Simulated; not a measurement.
# Hg⁴⁺ in [Xe] 4f14 5d8: an all-electron calculation

Wanted: eigenvalues, radial structure and energy terms of the mercury ion Hg4+.

Program: a radial shooting solver on a logarithmic mesh, Libxc functionals. Level of theory: scalar-relativistic Kohn-Sham, HCTH/407, spin-polarised, spherical densities, point nucleus; open shells are filled with parallel spins first. These are calculated values, not measurements, unless marked.

## Step 1: The system

| Item | Value |
| --- | --- |
| element | mercury (Z = 80) |
| charge | +4 |
| electrons | 76 |
| configuration | [Xe] 4f14 5d8 |

The outer shells:

Hg⁴⁺
```
[Xe] core
4f [↑↓][↑↓][↑↓][↑↓][↑↓][↑↓][↑↓]
5d [↑↓][↑↓][↑↓][↑ ][↑ ]
```

## Step 2: Self-consistent calculation

The run's settings:

```text
Z 80
configuration [Xe] 4f14 5d8 6s0 6p0
relativity scalar-relativistic
functional hcth_407
spin polarised
nucleus point
c 137.035999084
```

What does the calculation give?

As calculated:

```
                        quantity                     value
                    total energy       -19629.6457 hartree
exchange-correlation share of it                    1.94 %
                            −T/E                    1.1227
          highest occupied level       5d down, -56.895 eV
    most extended occupied level  5d down, <r> = 1.33 bohr
 radius at density 0.001 e/bohr³                 3.06 bohr
    maxima of the radial density                         4
         ionisation energy, NIST            61.2 (exp.) eV
```

**Reading.** The radial density shows 4 maxima for 5 occupied principal shells; where shells overlap, one shows as a shoulder or not at all. Relativity lifts −T/E to 1.123. Minus the highest eigenvalue, 56.895 eV, is 93 % of the tabulated ionisation energy (61.2 eV). Open shells are spherical and high-spin; term and fine-structure splittings are not resolved. Spin-orbit splitting is averaged out at the scalar-relativistic level.

**Sources of the measured values.**

From NIST: ionisation energy of Hg⁴⁺ 61.2 ± 0.2 eV.

The run behind this needed 0.43 s of wall time on one thread (processor not recorded).
